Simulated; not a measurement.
# Bi2Te2Se: normal modes, part 4 of 4

Aim: for Bi2Te2Se, relax the cell and compute the harmonic modes.

DFT PBE, scalar-relativistic, plane waves, PAW.

## 5. Harmonic modes of this cell

Contents of input.yaml:

```yaml
crystal:
  lattice:
    - [-2.1753427653, 3.7678041934, 0.0]
    - [-6.5260282959, -3.7678041934, 0.0]
    - [2.1753427653, 1.2559347311, 10.6210791396]
  atoms:
    - { symbol: Bi, position: [0.5, 0.1081445565, 0.8244336694] }
    - { symbol: Bi, position: [0.0, 0.6081445565, 0.8244336694] }
    - { symbol: Bi, position: [0.5, 0.8918554435, 0.1755663306] }
    - { symbol: Bi, position: [0.0, 0.3918554435, 0.1755663306] }
    - { symbol: Te, position: [0.5, 0.7194160576, 0.6582481728] }
    - { symbol: Te, position: [0.0, 0.2194160576, 0.6582481728] }
    - { symbol: Te, position: [0.5, 0.2805839424, 0.3417518272] }
    - { symbol: Te, position: [0.0, 0.7805839424, 0.3417518272] }
    - { symbol: Se, position: [0.5, 0.5, 0.0] }
    - { symbol: Se, position: [0.0, 0.0, 0.0] }
basis:
  ecutwfc: 420
kpoints:
  mp_grid: { grid: [8, 6, 4] }
hamiltonian:
  xc: pbe
scf:
  occupations: { method: gaussian, width: 0.05 }
output:
  eigenvalues: true
phonons:
  method: fd
  supercell: [1, 1, 1]
  amplitude: 0.02
  eigenvectors: true
  dielectric: false
```

The run is started by

```sh
$ dft run input.yaml --threads 2 --pin off --max-ram 5120MiB --backend cpu --events-out ev --progress --plain --runs-dir out
```

Standard output:

```text
Warning: RAYON_NUM_THREADS=2 ignored (pool sized by the plan → 2); use --threads N
Engine: dft, aarch64-unknown-linux-gnu
Pseudopotentials: kind: paw
Pseudopotential: Bi, paw, valence charge 15, recommended cutoff 420 eV (normal), Bi.paw
Pseudopotential: Te, paw, valence charge 16, recommended cutoff 420 eV (normal), Te.paw
Pseudopotential: Se, paw, valence charge 16, recommended cutoff 420 eV (normal), Se.paw
Functional definition: PBE
  parameter kappa = 0.804
  parameter beta = 0.06672455060314922
  exchange = pbe_x(kappa = kappa, mu = beta*pi^2/3)
  correlation = pbe_c(beta = beta)
Crystal: 10 atoms, lattice volume = 348.213 Å³
Basis set: ecut = 420 eV, 6849 PW (Γ), exchange–correlation on 60×108×150 points (8 copies of the dense FFT grid, shifted against one another)
Bands: 94, of which v1, the nominal top of the filled ones, is band 78 counted from 1 (77 counted from 0)
Symmetry: 8 space group operations
k-points: 70 of 192
Non-local potential: Bi, projectors of the file, l = 0: 2, l = 1: 2, l = 2: 2, l = 3: 2
Non-local potential: Te, projectors of the file, l = 0: 2, l = 1: 2, l = 2: 2, l = 3: 2
Non-local potential: Se, projectors of the file, l = 0: 2, l = 1: 2, l = 2: 3, l = 3: 1
PAW form: soft (Blöchl's): semilocal exchange-correlation on the pseudo side does not see the compensation charge
PAW one-centre angular grid: Bi, 590 points (default); XC on 64 Gauss nodes
PAW one-centre angular grid: Te, 590 points (default); XC on 64 Gauss nodes
PAW one-centre angular grid: Se, 590 points (default); XC on 64 Gauss nodes
Initial density: superposition of atomic densities (neutral atoms: chi_scale 0, normalization atom), corrected by the library's trained network
Initial wavefunctions: pseudopotential atomic-orbital guess
Functional: x = pbe(κ = 0.804, μ = 0.2195149727645171), c = pbe(β = 0.06672455060314922)
SCF iter   1: F=—  HF=-88447.256410 eV  |F-HF|=—  |Δ(HF+E_count)|=         —  Δρ=1.07e-3  dr2=6.15e-3  ethr=1.77e-3  ⟨swp⟩=6.9  Hψ=25984  notcnv=0  defer=76
preconditioner: auto → Resta (q_TF=auto, 2.387 Å⁻¹)  ε∞=4.0  [insulator: Δε(μ)=0.457 eV  Ē_g=8.549 eV  σ=0.050 eV  W_gap=1.00  n_scr=86 (ndim 8)  ℏωp=14.9 eV  f_vac=0.053  D(μ)=0.00/eV (n_scr^D=0)  ε∞_Penn≈4.0]
SCF iter   2: F=—  HF=-88447.251481 eV  |F-HF|=—  |Δ(HF+E_count)|=   4.93e-3  Δρ=5.60e-4  dr2=8.99e-4  ethr=3.94e-6  ⟨swp⟩=3.0  Hψ=13349  notcnv=0  defer=205
SCF iter   3: F=—  HF=-88447.252050 eV  |F-HF|=—  |Δ(HF+E_count)|=   5.69e-4  Δρ=3.05e-4  dr2=3.45e-4  ethr=5.76e-7  ⟨swp⟩=2.2  Hψ=9340  notcnv=0  defer=205
SCF iter   4: F=—  HF=-88447.252444 eV  |F-HF|=—  |Δ(HF+E_count)|=   3.94e-4  Δρ=1.20e-4  dr2=2.20e-4  ethr=2.21e-7  ⟨swp⟩=2.6  Hψ=10314  notcnv=0  defer=205
SCF iter   5: F=—  HF=-88447.252435 eV  |F-HF|=—  |Δ(HF+E_count)|=   8.89e-6  Δρ=4.53e-5  dr2=1.34e-5  ethr=1.41e-7  ⟨swp⟩=2.0  Hψ=6723  notcnv=0  defer=205
SCF iter   6: F=—  HF=-88447.252211 eV  |F-HF|=—  |Δ(HF+E_count)|=   2.24e-4  Δρ=1.38e-5  dr2=8.42e-7  ethr=8.61e-9  ⟨swp⟩=2.0  Hψ=7817  notcnv=0  defer=205
SCF iter   7: F=—  HF=-88447.252212 eV  |F-HF|=—  |Δ(HF+E_count)|=   1.29e-6  Δρ=3.47e-6  dr2=4.75e-8  ethr=5.39e-10  ⟨swp⟩=2.0  Hψ=11361  notcnv=0  defer=205
SCF iter   8: F=—  HF=-88447.252212 eV  |F-HF|=—  |Δ(HF+E_count)|=   2.91e-8  Δρ=1.61e-6  dr2=9.07e-9  ethr=3.04e-11  ⟨swp⟩=2.0  Hψ=11361  notcnv=0  defer=205
SCF iter   9: F=—  HF=-88447.252212 eV  |F-HF|=—  |Δ(HF+E_count)|=   2.04e-9  Δρ=5.70e-7  dr2=1.47e-9  ethr=5.82e-12  ⟨swp⟩=2.0  Hψ=11361  notcnv=0  defer=205
SCF iter  10: F=-88447.252212 eV  HF=-88447.252212 eV  |F-HF|=1.46e-10  |Δ(HF+E_count)|=  2.18e-10  Δρ=1.17e-7  dr2=6.79e-11  ethr=1.00e-12  ⟨swp⟩=12.0  Hψ=34541  notcnv=0
SCF 1 converged in 10 iterations: F = -88447.252212 eV  dr2 = 6.79e-11
Symmetry: 2 space group operations
k-points: 70 of 192 (time reversal used)
Initial density: handed on by an earlier stage of this run
Initial wavefunctions: those handed on with the density
[... 2 lines left out ...]
preconditioner: auto → Resta (q_TF=auto, 2.387 Å⁻¹)  ε∞=4.0  [insulator: Δε(μ)=0.464 eV  Ē_g=8.550 eV  σ=0.050 eV  W_gap=1.00  n_scr=86 (ndim 8)  ℏωp=14.9 eV  f_vac=0.055  D(μ)=0.00/eV (n_scr^D=0)  ε∞_Penn≈4.0]
[... 8 lines left out ...]
SCF 2 converged in 9 iterations: F = -88447.251451 eV  dr2 = 8.76e-11
Symmetry: 1 space group operations
k-points: 100 of 192 (time reversal used)
[... 2 lines left out ...]
preconditioner: auto → Resta (q_TF=auto, 2.387 Å⁻¹)  ε∞=4.0  [insulator: Δε(μ)=0.463 eV  Ē_g=8.550 eV  σ=0.050 eV  W_gap=1.00  n_scr=86 (ndim 8)  ℏωp=14.9 eV  f_vac=0.055  D(μ)=0.00/eV (n_scr^D=0)  ε∞_Penn≈4.0]
[... 5 lines left out ...]
SCF iter   7: F=—  HF=-88447.251667 eV  |F-HF|=—  |Δ(HF+E_count)|=   1.45e-8  Δρ=6.90e-7  dr2=2.69e-9  ethr=1.07e-11  ⟨swp⟩=2.0  Hψ=16236  notcnv=0  defer=548
SCF iter   8: F=—  HF=-88447.251667 eV  |F-HF|=—  |Δ(HF+E_count)|=   1.37e-9  Δρ=2.05e-7  dr2=2.73e-10  ethr=1.72e-12  ⟨swp⟩=2.0  Hψ=16138  notcnv=0  defer=548
SCF iter   9: F=-88447.251667 eV  HF=-88447.251667 eV  |F-HF|=1.46e-11  |Δ(HF+E_count)|=  1.60e-10  Δρ=8.10e-8  dr2=4.00e-11  ethr=1.00e-12  ⟨swp⟩=5.0  Hψ=34495  notcnv=0
SCF 3 converged in 9 iterations: F = -88447.251667 eV  dr2 = 4.00e-11
iter 1 solved again at ethr=3.54e-7 eV; its pass at ethr=3.10e-3 eV (dr2=5.53e-4 eV) is discarded
SCF iter   1: F=—  HF=-88447.251428 eV  |F-HF|=—  |Δ(HF+E_count)|=         —  Δρ=2.54e-4  dr2=5.40e-4  ethr=3.54e-7  ⟨swp⟩=3.0  Hψ=29744  notcnv=0  defer=567
preconditioner: auto → Resta (q_TF=auto, 2.387 Å⁻¹)  ε∞=4.0  [insulator: Δε(μ)=0.463 eV  Ē_g=8.556 eV  σ=0.050 eV  W_gap=1.00  n_scr=86 (ndim 8)  ℏωp=14.9 eV  f_vac=0.056  D(μ)=0.00/eV (n_scr^D=0)  ε∞_Penn≈4.0]
SCF iter   2: F=—  HF=-88447.251365 eV  |F-HF|=—  |Δ(HF+E_count)|=   6.30e-5  Δρ=1.36e-4  dr2=1.04e-4  ethr=3.46e-7  ⟨swp⟩=2.0  Hψ=6813  notcnv=0  defer=567
SCF iter   3: F=—  HF=-88447.251354 eV  |F-HF|=—  |Δ(HF+E_count)|=   1.13e-5  Δρ=7.42e-5  dr2=3.84e-5  ethr=6.64e-8  ⟨swp⟩=2.0  Hψ=6796  notcnv=0  defer=567
SCF iter   4: F=—  HF=-88447.251249 eV  |F-HF|=—  |Δ(HF+E_count)|=   1.05e-4  Δρ=1.78e-5  dr2=1.93e-6  ethr=2.46e-8  ⟨swp⟩=2.0  Hψ=7487  notcnv=0  defer=567
SCF iter   5: F=—  HF=-88447.251170 eV  |F-HF|=—  |Δ(HF+E_count)|=   7.83e-5  Δρ=8.19e-6  dr2=2.45e-7  ethr=1.24e-9  ⟨swp⟩=2.1  Hψ=10573  notcnv=0  defer=567
SCF iter   6: F=—  HF=-88447.251171 eV  |F-HF|=—  |Δ(HF+E_count)|=   1.49e-7  Δρ=2.47e-6  dr2=3.54e-8  ethr=1.57e-10  ⟨swp⟩=2.0  Hψ=11361  notcnv=0  defer=567
Step cancelled. What follows is not a result of the run: it is the report of the last solve that finished, which converged after 9 SCF iterations.
Free energy (F): -88447.251667 eV
Harris-Foulkes:  -88447.251667 eV  (|F-HF|=1.46e-11)
Internal energy: -88447.251667 eV  (E = F + TS)
E sigma→0 (E₀):  -88447.251667 eV
Fermi energy:    7.964150 eV
--- Per-component energies (eV) ---
  E_band       = -2382.778108
  E_kinetic    = 2158.885298
  E_local      = -18165.945660  (includes V_loc(G=0)·N_el)
  E_nonlocal   = -186.948336
  E_hartree    = 8612.572545
  E_xc         = -1310.494335
  E_vxc        = -1188.526816  (∫ρ·V_xc dr)
  E_paw        = -65122.779882  (= ΣΔE_a)
  E_vpaw       = -2225.384116  (= ΣTr[D̂ρ^β])
  E_aug_tail   = -0.003621  (compensation charges beyond the density's cutoff)
  E_ewald      = -14432.537677
  E_smearing   = -0.000000  (= −TS)
  E_closure    = -0.000000  (closes the sum)
  Σ components = -88447.251667   (vs F -88447.251667, Δ=0.00e0)
--- Forces (eV/Å), atoms counted from 1 ---
  atom   1  Bi    -0.00111681    -0.00193383     0.00349803
  atom   2  Bi     0.00304459     0.00227593     0.00079006
  atom   3  Bi    -0.00240871    -0.00264625    -0.00097106
  atom   4  Bi     0.00302603     0.00161445    -0.00326503
  atom   5  Te     0.01936964    -0.00545113     0.00078981
  atom   6  Te     0.00127902    -0.00196442    -0.00074990
  atom   7  Te     0.02191098    -0.00434539     0.00078896
  atom   8  Te     0.00361389    -0.00062039    -0.00082546
  atom   9  Se    -0.05327272     0.01180974    -0.00131894
  atom  10  Se     0.00455374     0.00126137     0.00126357
  max |Σ_I F_I| component: 3.41e-7 eV/Å
End of that report.
Error: SIGTERM received: cancelled by the caller after 6 completed SCF iterations
```

Run time: 7 min. Hardware: 2 threads of Arm Neoverse V2, shared host.

Time ran out before the run ended; nothing from it is used below.

## 6. Results

What follows sums up all 4 parts. Changes of volume or cell count from the first structure of part 1.

```
                                                               quantity                                                                        value
                                            relaxed cell (conventional)  a = 4.351 Å, b = 4.351 Å, c = 31.863 Å, α = 90.00°, β = 90.00°, γ = 120.00°
                                                   space group (0.01 Å)                                                               R-3m (No. 166)
                                                                 volume                                                                34.82 Å³/atom
formation energy (elements from runs with the same settings, not shown)                                                                -0.31 eV/atom
                 zone-centre modes of this cell by finite displacements                                                                      timeout
```

**Reading.** The relaxed volume is 1.7 % larger than at the start. Against the measured lattice constant a of Bi2Te2Se, 4.3067 Å (300 K; powder; “Low carrier concentration crystals of the topological insulator Bi2Te2Se”, 2011, arxiv:1112.1648), the calculated 4.351 Å is off by +1.0 %. A measured lattice constant c of Bi2Te2Se is 30.0509 Å (300 K; powder; “Low carrier concentration crystals of the topological insulator Bi2Te2Se”, 2011, arxiv:1112.1648); the calculated 31.863 Å misses it by +6.0 %. So large a difference can come from the functional (as between layers that it hardly binds), but also from another choice of axes, another phase or a misread value. 2 values of this kind are on record (29.94 to 30.0509 Å); this one was drawn at random, those with a stated uncertainty first. That is the cell relaxed with PBE, without thermal expansion or zero-point motion. This level has no dispersion term, which layered crystals need along their stacking axis. This part did not finish, so it gives no result. These runs have no spin-orbit coupling; with Bi, Te it would split and shift bands.
